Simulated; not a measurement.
# Ga: single points about a listed cell

Aim: see how energy, forces, stress and gap of Ga answer to moves of single atoms. Nothing is relaxed unless a step says so.

Method: DFT PBEsol, scalar-relativistic, plane waves, PAW.

1 further run of the same task is left out (set aside as unsound or not needed).

### 1 The structure to begin with

The structure is tetragonal, space group I4/mmm (No. 139). The conventional cell has a = 2.808 Å, b = 2.808 Å, c = 4.458 Å, α = 90.00°, β = 90.00°, γ = 90.00°. Ga (site symmetry 4/mmm) is surrounded by 12 Ga at 2.81 to 2.99 Å.

As a file:

```cif
data_structure
_symmetry_space_group_name_H-M 'I4/mmm'
_symmetry_Int_Tables_number 139
_cell_length_a 2.8080
_cell_length_b 2.8080
_cell_length_c 4.4580
_cell_angle_alpha 90.000
_cell_angle_beta 90.000
_cell_angle_gamma 90.000
_cell_volume 35.15
loop_
_atom_site_label
_atom_site_type_symbol
_atom_site_symmetry_multiplicity
_atom_site_Wyckoff_symbol
_atom_site_fract_x
_atom_site_fract_y
_atom_site_fract_z
_atom_site_occupancy
Ga1 Ga 2 a 0.00000 0.00000 0.00000 1
```

The structure comes from the Crystallography Open Database.

### 2 A single atom displaced

What differs from the listed cell: atom 1 (Ga) moved by 0.04 Å.

input.yaml

```yaml
crystal:
  lattice:
    - [-1.404, 1.404, 2.229]
    - [1.404, -1.404, 2.229]
    - [1.404, 1.404, -2.229]
  atoms:
    - { symbol: Ga, position: [0.0122924503, 0.0166514247, 0.0126495726] }
basis:
  ecutwfc: 420
kpoints:
  mp_grid: { grid: [18, 18, 18] }
hamiltonian:
  xc: pbesol
scf:
  occupations: { method: gaussian, width: 0.1 }
output:
  forces: true
  stress: true
  eigenvalues: true
```

The program printed (excerpt; [...] marks lines left out):

```text
Warning: RAYON_NUM_THREADS=1 ignored (pool sized by the plan → 1); use --threads N
[...]
Pseudopotentials: kind: paw
Pseudopotential: Ga, paw, valence charge 13, recommended cutoff 420 eV (normal), Ga.paw
Functional definition: PBEsol
[...]
Crystal: 1 atoms, lattice volume = 17.575 Å³
Basis set: ecut = 420 eV, 339 PW (Γ), exchange–correlation on 40×40×40 points (8 copies of the dense FFT grid, shifted against one another)
Bands: 11, of which v1, the nominal top of the filled ones, is band 7 counted from 1 (6 counted from 0)
Symmetry: 16 space group operations
Space group: I4/mmm (ITA 139), of the structure as read, at distance tolerance 2.6e-5 Å
k-points: 480 of 5832
[...]
SCF iter   1: F=—  HF=-3743.188303 eV  |F-HF|=—  |Δ(HF+E_count)|=         —  Δρ=1.87e-3  dr2=3.48e-4  ethr=1.77e-3  ⟨swp⟩=5.0  Hψ=31254  notcnv=0
[...]
SCF iter   6: F=-3743.187821 eV  HF=-3743.187821 eV  |F-HF|=1.09e-11  |Δ(HF+E_count)|=  4.09e-11  Δρ=2.82e-7  dr2=7.15e-12  ethr=1.00e-12  ⟨swp⟩=2.1  Hψ=17677  notcnv=0
[...]
SCF converged after 6 iterations
Free energy (F): -3743.187821 eV
[...]
E sigma→0 (E₀):  -3743.187089 eV
Entropy (-TS):   -0.001465 eV (-1.465 meV/atom)
Fermi energy:    10.557470 eV
[...]
--- Forces (eV/Å), atoms counted from 1 ---
  atom   1  Ga     0.00000000     0.00000000     0.00000000
[...]
--- Stress (GPa, compression-positive) ---
        0.720648       0.000000       0.000000
        0.000000       0.720648       0.000000
        0.000000       0.000000      -0.248346
  P = ⅓ Tr σ = 0.3976 GPa (3.976 kbar)
--- Band table (eV; the first three rows and the last of 480) ---
  k-point 0: bands = ["-4.4620", "-4.3286", "-4.3286", "-4.3049", "-4.1650", "-1.0545", "23.5567", "23.5567", "23.6005", "26.8068", "26.9760"]
[...]
```

Wall time 5.7 s (1 thread of an x86-64 CPU, shared host); peak memory 0.43 GiB.

### 3 A single atom displaced

The change: atom 1 (Ga) moved by 0.38 Å.

Edit input.yaml of step 2 so:

```diff
@@ -6,3 +6,3 @@
   atoms:
-    - { symbol: Ga, position: [0.0122924503, 0.0166514247, 0.0126495726] }
+    - { symbol: Ga, position: [0.0841184388, 0.0841184388, 0.0] }
 basis:
```

The program printed (excerpt; [...] marks lines left out):

```text
Warning: RAYON_NUM_THREADS=1 ignored (pool sized by the plan → 1); use --threads N
[...]
[... 3 set-up lines as earlier in the session ...]
[...]
Crystal: 1 atoms, lattice volume = 17.575 Å³
Basis set: ecut = 420 eV, 339 PW (Γ), exchange–correlation on 40×40×40 points (8 copies of the dense FFT grid, shifted against one another)
Bands: 11, of which v1, the nominal top of the filled ones, is band 7 counted from 1 (6 counted from 0)
[... 2 set-up lines as earlier in the session ...]
k-points: 480 of 5832
[...]
SCF iter   1: F=—  HF=-3743.188302 eV  |F-HF|=—  |Δ(HF+E_count)|=         —  Δρ=1.87e-3  dr2=3.49e-4  ethr=1.77e-3  ⟨swp⟩=5.0  Hψ=31244  notcnv=0
[...]
SCF iter   6: F=-3743.187821 eV  HF=-3743.187821 eV  |F-HF|=4.41e-11  |Δ(HF+E_count)|=  1.21e-10  Δρ=5.54e-7  dr2=2.76e-11  ethr=1.92e-12  ⟨swp⟩=2.2  Hψ=18066  notcnv=0
[...]
SCF converged after 6 iterations
Free energy (F): -3743.187821 eV
[...]
E sigma→0 (E₀):  -3743.187089 eV
Entropy (-TS):   -0.001465 eV (-1.465 meV/atom)
Fermi energy:    10.557469 eV
[...]
--- Forces (eV/Å), atoms counted from 1 ---
  atom   1  Ga     0.00000000     0.00000000    -0.00000000
[...]
--- Stress (GPa, compression-positive) ---
        0.720657      -0.000000       0.000000
       -0.000000       0.720657       0.000000
        0.000000      -0.000000      -0.248341
  P = ⅓ Tr σ = 0.3977 GPa (3.977 kbar)
--- Band table (eV; the first three rows and the last of 480) ---
  k-point 0: bands = ["-4.4620", "-4.3286", "-4.3286", "-4.3049", "-4.1651", "-1.0545", "23.5567", "23.5567", "23.6005", "26.8068", "26.9760"]
[...]
```

Run time: 7 s. Hardware: 1 thread of an x86-64 CPU, shared host; peak memory 0.4 GiB.

### 4 Results

| step | case | energy (meV/atom) | pressure (GPa) | largest force (eV/Å) | gap on the mesh (eV) |
| --- | --- | --- | --- | --- | --- |
| 2 | a single atom displaced | +0.0 | 0.4 | 0.00 | 0.00 |
| 3 | a single atom displaced | +0.0 | 0.4 | 0.00 | 0.00 |

Energies are counted from step 2, with the smearing taken to zero. A gap of 0.00 means none on the mesh at this level.

**Reading.** With one atom in the cell, moving it shifts the whole crystal, so no force arises from that. 
